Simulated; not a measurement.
# Cu(PH3)(CN) (CH₃CuNP): one molecule under many settings

How do the results and run time of Cu(PH3)(CN) (CH₃CuNP) respond when the settings are drawn wide?

Program: an electronic-structure code, Gaussian basis. Level of theory: the settings change from run to run. These are calculated values, not measurements.

**1. The geometry**

The geometry comes from an earlier relaxation with PBE-D4/def2-SVP; it is a stationary point, not always the lowest conformer.

7 atoms, charge 0, spin multiplicity 1.

Atoms are counted from 1 here; the program's logs count them from 0.

Bond lengths: Cu1–P2 2.191 Å, Cu1–C6 1.857 Å, P2–H3 1.431 Å, P2–H4 1.431 Å, P2–H5 1.431 Å, C6–N7 1.178 Å. Angles: P2–Cu1–C6 179.8°, Cu1–P2–H3 119.4°, Cu1–P2–H4 119.6°, Cu1–P2–H5 119.4°, H3–P2–H4 97.9°, H3–P2–H5 97.9°, H4–P2–H5 97.9°, Cu1–C6–N7 179.8°.

**2. LC-wPBE/def2-mTZVP**

This run has multiplicity 3.

Input file in.yaml:

```yaml
crystal:
  periodic: [false, false, false]
  atoms:
    - {symbol: Cu, position_ang: [0.002626, 0.012482, -0.854786]}
    - {symbol: P, position_ang: [-0.003361, -0.011933, 1.336014]}
    - {symbol: H, position_ang: [-0.953780, -0.827994, 2.027322]}
    - {symbol: H, position_ang: [-0.229859, 1.204223, 2.054944]}
    - {symbol: H, position_ang: [1.168195, -0.438887, 2.037681]}
    - {symbol: C, position_ang: [0.007689, 0.027752, -2.711430]}
    - {symbol: N, position_ang: [0.008510, 0.034366, -3.889746]}
basis:
  gaussian: {orbitals: def2-mTZVP}
magnetization: {spin_polarized: true, initial_magnetization: 2}
hamiltonian: {xc: {name: LC-wPBE}}
scf: {omitted_lower_state_checks: [starts]}
output: {forces: true}
```

Started as:

```bash
$ dft run in.yaml --threads 4 --pin off --events-out ev --progress --plain --max-ram 3916MiB
```

The log of the run (excerpt; [...] marks lines left out):

```text
Functional definition: LC-wPBE
  name "LC-wPBE"
  cite "Vydrov & Scuseria, J. Chem. Phys. 125, 234109 (2006) doi:10.1063/1.2409292"
  cite "Heyd & Scuseria, J. Chem. Phys. 120, 7274 (2004) doi:10.1063/1.1668634"
  cite "Ernzerhof & Perdew, J. Chem. Phys. 109, 3313 (1998) doi:10.1063/1.476928"
  cite "Perdew, Burke & Ernzerhof, Phys. Rev. Lett. 77, 3865 (1996) doi:10.1103/PhysRevLett.77.3865"
  parent pbe
[...]
1054 factors; their error is unknown
315 factors; integrals over basis functions are off by at most 2.0e-5 eV
[...]
mean field -56491.06058765 eV, -2076.0081855798 hartree, gradient 5.9e-9 eV, S^2 2.006442; 0 other end points of the search recorded, 0 dependent functions left out
[...]
reference -56491.06058765 eV, -2076.0081855801 hartree; 31, 29 occupied and 71, 73 virtual orbitals, 1054 factors
Total energy: -56491.06058765 eV, -2076.0081855801 hartree
Atom 0 at     0.002626     0.012482    -0.854786 Å, force    -0.058239     0.291306     0.171011 eV/Å
Atom 1 at    -0.003361    -0.011933     1.336014 Å, force    -0.072778     0.361659    -0.000565 eV/Å
Atom 2 at    -0.953780    -0.827994     2.027322 Å, force     0.238119    -0.112659     0.224337 eV/Å
Atom 3 at    -0.229859     1.204223     2.054944 Å, force     0.072260    -0.351074    -0.671673 eV/Å
Atom 4 at     1.168195    -0.438887     2.037681 Å, force    -0.177879    -0.188021     0.240304 eV/Å
Atom 5 at     0.007689     0.027752    -2.711430 Å, force    -0.002368     0.014167    -2.915589 eV/Å
Atom 6 at     0.008510     0.034366    -3.889746 Å, force     0.000885    -0.015378     2.952176 eV/Å
Dipole moment:    -0.006128     0.004800     1.388783 e Å
Checks for a lower state left out: starts
```

Wall time 19 s (4 threads of Arm Neoverse V1, shared host).

Largest force 2.952 eV/Å, dipole 6.67 D, ⟨S²⟩ 2.006.

**3. wB97X/6-31G***

Set apart from the defaults: coordinates scaled by 1.25, density fitting with def2-universal-jkfit.

Input file in.yaml:

```yaml
crystal:
  periodic: [false, false, false]
  atoms:
    - {symbol: Cu, position_ang: [0.003283, 0.015603, -1.068483]}
    - {symbol: P, position_ang: [-0.004201, -0.014916, 1.670018]}
    - {symbol: H, position_ang: [-1.192225, -1.034993, 2.534152]}
    - {symbol: H, position_ang: [-0.287324, 1.505279, 2.568681]}
    - {symbol: H, position_ang: [1.460244, -0.548609, 2.547101]}
    - {symbol: C, position_ang: [0.009611, 0.034690, -3.389287]}
    - {symbol: N, position_ang: [0.010638, 0.042958, -4.862182]}
basis:
  gaussian: {orbitals: "6-31G*", fitting: {mean_field: def2-universal-jkfit}}
hamiltonian: {xc: {name: wB97X}}
scf: {omitted_lower_state_checks: [starts]}
```

Same command.

The log of the run (excerpt; [...] marks lines left out):

```text
Functional definition: wB97X
  name "wB97X"
  cite "Chai & Head-Gordon, J. Chem. Phys. 128, 084106 (2008) doi:10.1063/1.2834918"
  cite "Becke, J. Chem. Phys. 107, 8554 (1997) doi:10.1063/1.475007"
[...]
  # The coefficients of nought are those of the uniform gas.
[...]
      + exact_x_lr(omega)
[...]
      + integral(e_c_pw_opposite_spin*poly(b97_u_opposite, 1, cos1, cos2, cos3, cos4))
[...]
598 factors; integrals over basis functions are off by at most 2.7e-1 eV
598 factors; integrals over basis functions are off by at most 8.0e-7 eV
[...]
mean field -56488.21061851 eV, -2075.9034511460 hartree, gradient 5.1e-5 eV, S^2 0.000000; 0 other end points of the search recorded, 0 dependent functions left out
reference -56488.21058353 eV, -2075.9034498605 hartree; 30, 30 occupied and 61, 61 virtual orbitals, 598 factors
Total energy: -56488.21058353 eV, -2075.9034498605 hartree
Checks for a lower state left out: starts
```

Run time: 3.6 s. Hardware: 4 threads of Arm Neoverse V1, shared host.

**4. HSE06/def2-SVP**

Options: atoms shaken by 0.08 Å, D4 dispersion, the search for lower states set to full.

Input file in.yaml:

```yaml
crystal:
  periodic: [false, false, false]
  atoms:
    - {symbol: Cu, position_ang: [-0.078004, 0.090638, -0.896905]}
    - {symbol: P, position_ang: [-0.014415, -0.025602, 1.394992]}
    - {symbol: H, position_ang: [-1.019309, -1.025045, 2.028602]}
    - {symbol: H, position_ang: [-0.347603, 1.092876, 2.054997]}
    - {symbol: H, position_ang: [1.085769, -0.406185, 2.088965]}
    - {symbol: C, position_ang: [0.101401, -0.045484, -2.673332]}
    - {symbol: N, position_ang: [-0.043863, 0.191403, -3.782102]}
basis:
  gaussian: {orbitals: def2-SVP}
hamiltonian: {xc: {name: HSE06}, dispersion: d4}
scf: {lower_state_search: full}
```

The command is unchanged.

The log of the run (excerpt; [...] marks lines left out):

```text
Functional definition: HSE06
  name "HSE06"
  cite "Heyd, Scuseria & Ernzerhof, J. Chem. Phys. 118, 8207 (2003) doi:10.1063/1.1564060"
  cite "Krukau, Vydrov, Izmaylov & Scuseria, J. Chem. Phys. 125, 224106 (2006) doi:10.1063/1.2404663"
  cite "Heyd & Scuseria, J. Chem. Phys. 120, 7274 (2004) doi:10.1063/1.1668634"
  cite "Ernzerhof & Perdew, J. Chem. Phys. 109, 3313 (1998) doi:10.1063/1.476928"
  cite "Perdew, Burke & Ernzerhof, Phys. Rev. Lett. 77, 3865 (1996) doi:10.1103/PhysRevLett.77.3865"
  parent pbe
[...]
  # The whole range is PBE's own exchange, as in plane waves. The composition of these papers is wPBEh.
[...]
949 factors; integrals over basis functions are off by at most 1.1e-3 eV
76 factors; integrals over basis functions are off by at most 7.4e-7 eV
[...]
mean field -56480.00927801 eV, -2075.6020574414 hartree, gradient 4.8e-5 eV, S^2 0.000000; 3 other end points of the search recorded, 0 dependent functions left out
reference -56480.00932845 eV, -2075.6020592953 hartree; 30, 30 occupied and 62, 62 virtual orbitals, 949 factors
Total energy: -56480.12275644 eV, -2075.6062276971 hartree
```

It took 2.8 s on 4 threads of Arm Neoverse V1, shared host.

**5. LC-wPBE/aug-cc-pVDZ**

This run has coordinates scaled by 1.05, finite nuclei.

Input file in.yaml:

```yaml
crystal:
  periodic: [false, false, false]
  atoms:
    - {symbol: Cu, position_ang: [0.002757, 0.013106, -0.897526]}
    - {symbol: P, position_ang: [-0.003529, -0.012529, 1.402815]}
    - {symbol: H, position_ang: [-1.001469, -0.869394, 2.128688]}
    - {symbol: H, position_ang: [-0.241352, 1.264434, 2.157692]}
    - {symbol: H, position_ang: [1.226605, -0.460831, 2.139565]}
    - {symbol: C, position_ang: [0.008074, 0.029139, -2.847001]}
    - {symbol: N, position_ang: [0.008936, 0.036085, -4.084233]}
basis:
  gaussian: {orbitals: aug-cc-pVDZ, nuclear_model: gaussian}
hamiltonian: {xc: {name: LC-wPBE}}
scf: {omitted_lower_state_checks: [starts]}
output: {forces: true}
```

Same command.

The log of the run (excerpt; [...] marks lines left out):

```text
Functional definition: LC-wPBE
  name "LC-wPBE"
  cite "Vydrov & Scuseria, J. Chem. Phys. 125, 234109 (2006) doi:10.1063/1.2409292"
  cite "Heyd & Scuseria, J. Chem. Phys. 120, 7274 (2004) doi:10.1063/1.1668634"
  cite "Ernzerhof & Perdew, J. Chem. Phys. 109, 3313 (1998) doi:10.1063/1.476928"
  cite "Perdew, Burke & Ernzerhof, Phys. Rev. Lett. 77, 3865 (1996) doi:10.1103/PhysRevLett.77.3865"
  parent pbe
[...]
1544 factors; their error is unknown
639 factors; integrals over basis functions are off by at most 3.8e-5 eV
[...]
mean field -56496.05265973 eV, -2076.1916408451 hartree, gradient 3.4e-5 eV, S^2 0.000000; 0 other end points of the search recorded, 0 dependent functions left out
[...]
reference -56496.05265974 eV, -2076.1916408456 hartree; 30, 30 occupied and 129, 129 virtual orbitals, 1544 factors
Total energy: -56496.05265974 eV, -2076.1916408456 hartree
Atom 0 at     0.002757     0.013106    -0.897526 Å, force     0.001698    -0.000116    -0.266999 eV/Å
Atom 1 at    -0.003529    -0.012529     1.402815 Å, force    -0.004192    -0.024461     1.776309 eV/Å
Atom 2 at    -1.001469    -0.869394     2.128688 Å, force     1.084222     0.931909    -0.846043 eV/Å
Atom 3 at    -0.241352     1.264434     2.157692 Å, force     0.258473    -1.386471    -0.878701 eV/Å
Atom 4 at     1.226605    -0.460831     2.139565 Å, force    -1.336266     0.488016    -0.857947 eV/Å
Atom 5 at     0.008074     0.029139    -2.847001 Å, force    -0.000164     0.031557    -6.415667 eV/Å
Atom 6 at     0.008936     0.036085    -4.084233 Å, force    -0.003772    -0.040434     7.489047 eV/Å
Dipole moment:    -0.005414    -0.020109     2.297418 e Å
Checks for a lower state left out: starts
```

It took 4.4 s on 4 threads of Arm Neoverse V1, shared host.

Largest force 7.489 eV/Å, dipole 11.04 D.

**6. All runs side by side**

```
              level  charge  multiplicity  geometry  functions  energy (eV)   time
 LC-wPBE/def2-mTZVP       0             3   relaxed        102   -56491.061   19 s
       wB97X/6-31G*       0             1    scaled         91   -56488.211  3.6 s
     HSE06/def2-SVP       0             1    shaken         92   -56480.123  2.8 s
LC-wPBE/aug-cc-pVDZ       0             1    scaled        159   -56496.053  4.4 s
```

**7. Results**

```
quantity                     value
    runs                         4
quickest     HSE06/def2-SVP, 2.8 s
 slowest  LC-wPBE/def2-mTZVP, 19 s
```

What this shows: The runs differ in state or geometry as well as level, so their energies can't be set against each other. LC-wPBE/def2-mTZVP took 7 times as long as HSE06/def2-SVP. The jobs differ in tasks and options as well as level.
